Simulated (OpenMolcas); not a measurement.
# Pm³⁺ among point charges: CASSCF levels and susceptibility, part 2 of 2

Aim: the splitting of the states of Pm³⁺ in the field of 7 point charges, its lowest levels with spin-orbit coupling and its magnetic susceptibility.

OpenMolcas 26.06; ANO-RCC-VDZP, DKH2, active space 4 electrons in 7 orbitals (4f), orbitals: highest spin of each parity. Surroundings: 7 point charges of -0.5 e arranged as a pentagonal bipyramid (D5h), 2.21 Å from the ion, with the axial distance 2.497 Å. The steps go on from the part before.

### 6 State interaction with spin-orbit coupling

Input file a.inp:

```
&RASSI
NrOfJobIphs=3 33 106 31
1 2 3 4 5 6 7 8 9 10 11 12 13 14 15 16 17 18 19 20 21 22 23 24 25 26 27
28 29 30 31 32 33
1 2 3 4 5 6 7 8 9 10 11 12 13 14 15 16 17 18 19 20 21 22 23 24 25 26 27
28 29 30 31 32 33 34 35 36 37 38 39 40 41 42 43 44 45 46 47 48 49 50 51
52 53 54 55 56 57 58 59 60 61 62 63 64 65 66 67 68 69 70 71 72 73 74 75
76 77 78 79 80 81 82 83 84 85 86 87 88 89 90 91 92 93 94 95 96 97 98 99
100 101 102 103 104 105 106
1 2 3 4 5 6 7 8 9 10 11 12 13 14 15 16 17 18 19 20 21 22 23 24 25 26 27
28 29 30 31
IphNames
JOB001
JOB002
JOB003
EJob
SpinOrbit
DIPRint=1.0
SOCoupling=1000.0
Subsets=2
Property=9
'ANGMOM' 1 'ANGMOM' 2 'ANGMOM' 3 'MLTPL  1' 1 'MLTPL  1' 2 'MLTPL  1' 3
'AMFI' 1 'AMFI' 2 'AMFI' 3
SOProperty=3
'ANGMOM' 1 'ANGMOM' 2 'ANGMOM' 3
```

Output:

```text
SPIN-FREE ENERGIES:
  (Shifted by EMIN (a.u.) =     -10013.3301268955)

 SF State       Relative EMIN(au)   Rel lowest level(eV)    D:o, cm**(-1)      L_eff

     1             0.0000000000        0.0000000000              0.0000         6.0
     2             0.0000000401        0.0000010899              0.0088         6.0
     3             0.0000363587        0.0009893717              7.9798         6.0
     4             0.0000363587        0.0009893717              7.9798         6.0
     5             0.0001140678        0.0031039418             25.0350         6.0
     6             0.0001140678        0.0031039418             25.0350         6.0
     7             0.0003727950        0.0101442683             81.8190         6.0
     8             0.0003727950        0.0101442683             81.8190         6.0
     9             0.0006820505        0.0185595383            149.6928         6.0
    10             0.0006820505        0.0185595383            149.6928         6.0
    11             0.0009253279        0.0251794536            203.0860         6.0
    12             0.0009253291        0.0251794866            203.0863         6.0
    13             0.0010166392        0.0276641626            223.1265         6.0
    14             0.0692255578        1.8837233918          15193.2538         3.0
    15             0.0692255578        1.8837233918          15193.2538         3.0
    16             0.0692531370        1.8844738587          15199.3067         3.0
    17             0.0692531382        1.8844738918          15199.3070         3.0
    18             0.0693508314        1.8871322604          15220.7482         3.0
    19             0.0695816626        1.8934134968          15271.4097         0.0
    20             0.0703130951        1.9133167889          15431.9406         3.0
    21             0.0703130951        1.9133167889          15431.9406         3.0
    34             0.0827662454        2.2521842706          18165.0912         7.0
    35             0.0827863948        2.2527325652          18169.5135         7.0
    36             0.0827863948        2.2527325652          18169.5135         7.0
    37             0.0828424484        2.2542578606          18181.8158         7.0
    38             0.0828424484        2.2542578606          18181.8158         7.0
    39             0.0829223309        2.2564315736          18199.3480         7.0
    40             0.0829223309        2.2564315736          18199.3480         7.0
    41             0.0830094543        2.2588023243          18218.4694         7.0
    42             0.0830094543        2.2588023243          18218.4694         7.0
    43             0.0830858564        2.2608813293          18235.2377         7.0
    44             0.0830861298        2.2608887703          18235.2977         7.0
    45             0.0831343717        2.2622014989          18245.8856         7.0
    46             0.0831343717        2.2622014989          18245.8856         7.0
    47             0.0831377145        2.2622924607          18246.6192         7.0
    48             0.0831377145        2.2622924607          18246.6192         7.0
    49             0.1053161714        2.8657990192          23114.2279         5.0
    50             0.1053161714        2.8657990192          23114.2279         5.0
    51             0.1053834014        2.8676284400          23128.9832         5.0
    52             0.1053835353        2.8676320841          23129.0126         5.0
Eigenvalues of complex Hamiltonian:
   -----------------------------------
  (Shifted by EMIN (a.u.) =     -10013.3301268955)

 SO State       Relative EMIN(au)   Rel lowest level(eV)    D:o, cm**(-1)     J-value

     1            -0.0198468191        0.0000000000              0.0000         1.6
     2            -0.0198468191        0.0000000000              0.0000         1.6
     3            -0.0197493656        0.0026518446             21.3886         2.9
     4            -0.0197493656        0.0026518444             21.3886         2.9
     5            -0.0194411625        0.0110384773             89.0313         3.5
     6            -0.0194411625        0.0110384772             89.0313         3.5
     7            -0.0191004754        0.0203090451            163.8035         3.9
     8            -0.0191004744        0.0203090735            163.8037         3.9
     9            -0.0189532760        0.0243145471            196.1100         4.0
    10            -0.0126460021        0.1959442128           1580.3967         1.8
    11            -0.0126459777        0.1959448760           1580.4020         1.8
    12            -0.0125384567        0.1988706711           1604.0001         3.3
    13            -0.0125384567        0.1988706712           1604.0001         3.3
    14            -0.0123203121        0.2048066878           1651.8773         4.1
    15            -0.0123203121        0.2048066878           1651.8773         4.1
    16            -0.0121031519        0.2107159179           1699.5385         4.6
    17            -0.0121031519        0.2107159179           1699.5385         4.6
    18            -0.0119576701        0.2146746793           1731.4681         4.9
    19            -0.0119576693        0.2146747009           1731.4682         4.9
    20            -0.0119086985        0.2160072653           1742.2161         5.0
    21            -0.0046484421        0.4135689076           3335.6582         2.0
    22            -0.0046484421        0.4135689076           3335.6582         2.0
    23            -0.0045724602        0.4156364785           3352.3343         3.7
    24            -0.0045724457        0.4156368740           3352.3375         3.7
    25            -0.0044057655        0.4201724743           3388.9196         4.6
    26            -0.0044057655        0.4201724743           3388.9196         4.6
    27            -0.0042202685        0.4252201046           3429.6314         5.3
    28            -0.0042202685        0.4252201047           3429.6314         5.3
    29            -0.0040646037        0.4294559598           3463.7959         5.7
    30            -0.0040646037        0.4294559598           3463.7959         5.7
    31            -0.0039646881        0.4321748008           3485.7248         5.9
    32            -0.0039646873        0.4321748219           3485.7250         5.9
    33            -0.0039306346        0.4331014434           3493.1987         6.0
    34             0.0039082194        0.6464075278           5213.6283         2.2
    35             0.0039082194        0.6464075278           5213.6283         2.2
    36             0.0039338497        0.6471049626           5219.2535         4.0
    37             0.0039338497        0.6471049626           5219.2535         4.0
    38             0.0040487625        0.6502318996           5244.4740         5.1
    39             0.0040487817        0.6502324213           5244.4782         5.1
    40             0.0042132578        0.6547080460           5280.5765         5.8
    41             0.0042132578        0.6547080460           5280.5765         5.8
Weights of the five most important spin-orbit-free states for each spin-orbit state.

 SO State  Total energy (au)           Spin-free states, spin, and weights
 -------------------------------------------------------------------------------------------------------
    1        -0.019847       4 2.0  0.3407    3 2.0  0.3407    1 2.0  0.1129    2 2.0  0.1129    5 2.0  0.0301
    2        -0.019847       4 2.0  0.3407    3 2.0  0.3407    1 2.0  0.1129    2 2.0  0.1129    6 2.0  0.0301
    3        -0.019749       1 2.0  0.2359    2 2.0  0.2359    5 2.0  0.1634    6 2.0  0.1634    8 2.0  0.1367
    4        -0.019749       1 2.0  0.2359    2 2.0  0.2359    6 2.0  0.1634    5 2.0  0.1634    7 2.0  0.1367
    5        -0.019441      10 2.0  0.2132    7 2.0  0.1748    8 2.0  0.1748    6 2.0  0.1575    5 2.0  0.1575
    6        -0.019441       9 2.0  0.2132    8 2.0  0.1748    7 2.0  0.1748    6 2.0  0.1575    5 2.0  0.1575
    7        -0.019100      11 2.0  0.3000   10 2.0  0.1574    9 2.0  0.1574   13 2.0  0.1528    8 2.0  0.0953
    8        -0.019100      12 2.0  0.3000    9 2.0  0.1574   10 2.0  0.1574   13 2.0  0.1528    7 2.0  0.0953
    9        -0.018953      13 2.0  0.3035   12 2.0  0.2392   11 2.0  0.2392    9 2.0  0.0992   10 2.0  0.0992
   10        -0.012646       3 2.0  0.3000    4 2.0  0.3000    1 2.0  0.2988    6 2.0  0.0398    5 2.0  0.0398
   11        -0.012646       4 2.0  0.3000    3 2.0  0.3000    2 2.0  0.2988    5 2.0  0.0399    6 2.0  0.0399
   12        -0.012538       6 2.0  0.3483    4 2.0  0.1198    3 2.0  0.1198    1 2.0  0.0956    2 2.0  0.0956
```

These steps: 92 s of run time, 1 thread of Arm Neoverse V1, shared host.

Spin-free states:

```csv
state,degeneracy,E (cm-1),free-ion L (%)
quintet,2,0,I (100)
quintet,2,8,I (100)
quintet,2,25,I (100)
quintet,2,82,I (100)
quintet,2,150,I (100)
quintet,2,203,I (100)
quintet,1,223,I (100)
quintet,2,15193,F (100)
quintet,2,15199,F (100)
quintet,1,15221,F (100)
quintet,1,15271,S (100)
quintet,2,15432,F (100)
triplet,1,18165,K (100)
triplet,2,18170,K (100)
triplet,2,18182,K (100)
triplet,2,18199,K (100)
triplet,2,18218,K (100)
triplet,2,18235,K (100)
triplet,2,18246,K (100)
triplet,2,18247,K (100)
triplet,2,23114,H (100)
triplet,2,23129,H (100)
triplet,2,23199,H (100)
triplet,2,23322,H (100)
```

With spin-orbit coupling:

```json
{"E (cm-1)": "0.0", "Degeneracy": "2", "2S+1": "5", "J": "4.00", "abs mJ (%)": "4 (100)", "g": "0.00 0.00 4.81"}
{"E (cm-1)": "21.4", "Degeneracy": "2", "2S+1": "5", "J": "4.00", "abs mJ (%)": "3 (100)", "g": "0.00 0.00 3.53"}
{"E (cm-1)": "89.0", "Degeneracy": "2", "2S+1": "5", "J": "4.00", "abs mJ (%)": "2 (100)", "g": "0.00 0.00 2.25"}
{"E (cm-1)": "163.8", "Degeneracy": "2", "2S+1": "5", "J": "4.00", "abs mJ (%)": "1 (100)", "g": "0.00 0.00 1.08"}
{"E (cm-1)": "196.1", "Degeneracy": "1", "2S+1": "5", "J": "4.00", "abs mJ (%)": "0 (100)", "g": ""}
{"E (cm-1)": "1580", "Degeneracy": "2", "2S+1": "5", "J": "5.00", "abs mJ (%)": "5 (100)", "g": "0.00 0.00 9.00"}
{"E (cm-1)": "1604", "Degeneracy": "2", "2S+1": "5", "J": "5.00", "abs mJ (%)": "4 (100)", "g": "0.00 0.00 7.15"}
{"E (cm-1)": "1652", "Degeneracy": "2", "2S+1": "5", "J": "5.00", "abs mJ (%)": "3 (100)", "g": "0.00 0.00 5.35"}
{"E (cm-1)": "1700", "Degeneracy": "2", "2S+1": "5", "J": "5.00", "abs mJ (%)": "2 (100)", "g": "0.00 0.00 3.60"}
{"E (cm-1)": "1731", "Degeneracy": "2", "2S+1": "5", "J": "5.00", "abs mJ (%)": "1 (100)", "g": "0.00 0.00 1.82"}
{"E (cm-1)": "1742", "Degeneracy": "1", "2S+1": "5", "J": "5.00", "abs mJ (%)": "0 (100)", "g": ""}
{"E (cm-1)": "3336", "Degeneracy": "2", "2S+1": "5", "J": "6.00", "abs mJ (%)": "6 (100)", "g": "0.00 0.00 12.85"}
{"E (cm-1)": "3352", "Degeneracy": "2", "2S+1": "5", "J": "6.00", "abs mJ (%)": "5 (100)", "g": "0.00 0.00 10.68"}
{"E (cm-1)": "3389", "Degeneracy": "2", "2S+1": "5", "J": "6.00", "abs mJ (%)": "4 (100)", "g": "0.00 0.00 8.55"}
{"E (cm-1)": "3430", "Degeneracy": "2", "2S+1": "5", "J": "6.00", "abs mJ (%)": "3 (100)", "g": "0.00 0.00 6.44"}
{"E (cm-1)": "3464", "Degeneracy": "2", "2S+1": "5", "J": "6.00", "abs mJ (%)": "2 (100)", "g": "0.00 0.00 4.32"}
{"E (cm-1)": "3486", "Degeneracy": "2", "2S+1": "5", "J": "6.00", "abs mJ (%)": "1 (100)", "g": "0.00 0.00 2.17"}
{"E (cm-1)": "3493", "Degeneracy": "1", "2S+1": "5", "J": "6.00", "abs mJ (%)": "0 (100)", "g": ""}
{"E (cm-1)": "5214", "Degeneracy": "2", "2S+1": "5", "J": "7.00", "abs mJ (%)": "7 (100)", "g": "0.00 0.00 16.48"}
{"E (cm-1)": "5219", "Degeneracy": "2", "2S+1": "5", "J": "7.00", "abs mJ (%)": "6 (100)", "g": "0.00 0.00 14.11"}
{"E (cm-1)": "5244", "Degeneracy": "2", "2S+1": "5", "J": "7.00", "abs mJ (%)": "5 (100)", "g": "0.00 0.00 11.77"}
{"E (cm-1)": "5281", "Degeneracy": "2", "2S+1": "5", "J": "7.00", "abs mJ (%)": "4 (100)", "g": "0.00 0.00 9.44"}
{"E (cm-1)": "5319", "Degeneracy": "2", "2S+1": "5", "J": "7.00", "abs mJ (%)": "3 (100)", "g": "0.00 0.00 7.11"}
{"E (cm-1)": "5351", "Degeneracy": "2", "2S+1": "5", "J": "7.00", "abs mJ (%)": "2 (100)", "g": "0.00 0.00 4.76"}
```

The table of states holds 24 of 94 computed; the rest, higher up, is left out. Principal g values are given for doublets only; a zero marks a field direction without first-order Zeeman splitting.

Powder χT (cm³ K/mol): 0.75 at 2 K, 0.78 at 5 K, 0.82 at 10 K, 0.85 at 20 K, 0.88 at 50 K, 0.92 at 100 K, 0.94 at 150 K, 0.96 at 200 K, 0.98 at 250 K, 1.00 at 300 K.

Stevens parameters of the J = 4 multiplet, 196 cm⁻¹ wide (cm⁻¹): B20 = -3.830e+00, B40 = 3.015e-02, B60 = -1.621e-04.

Orbitals of the lowest block (energies include the constant potential of the surroundings):

```csv
shell,space,energy (hartree),mean occupation,⟨r²⟩ (bohr²)
1s,inactive,-1667.1558,2.000,0.000698
2s,inactive,-275.7019,2.000,0.0115
2p,inactive,-246.4878,6.000,0.00920
3s,inactive,-62.2219,2.000,0.0769
3p,inactive,-52.7940,6.000,0.0769
3d,inactive,-39.6496,10.000,0.0653
4s,inactive,-13.4494,2.000,0.396
4p,inactive,-10.2372,6.000,0.445
4d,inactive,-5.5269,10.000,0.547
4f,RAS2,,4.000,1.01
5s,inactive,-2.1196,2.000,2.34
5p,inactive,-1.2159,6.000,2.99
```

### 7 Results

What follows sums up all 2 parts.

```
                                            quantity                                value
                                              method                               CASSCF
                              spin-free ground state  quintet, 2-fold in its orbital part
first state of the same spin within the active space                 quintet at 7.98 cm⁻¹
                                        lowest level         2-fold, g = 0.00, 0.00, 4.81
                                          next level                            21.4 cm⁻¹
                                         χT at 300 K                       1.00 cm³ K/mol
                           effective moment at 300 K                              2.82 μB
```

**Reading.** The spin-free ground state (quintet) comes to 100 % from free-ion I terms and keeps the highest spin of the shell. The triplets, singlets rest on orbitals optimised for another spin in at least one step, which raises them against the optimised states. Not all states of the active space went into the spin-orbit step. High states of lower spin are left out of the spin-orbit mixing, and CASSCF puts spin-flip levels too high. Point charges carry no covalency, so the field is a model and not that of real ligands.
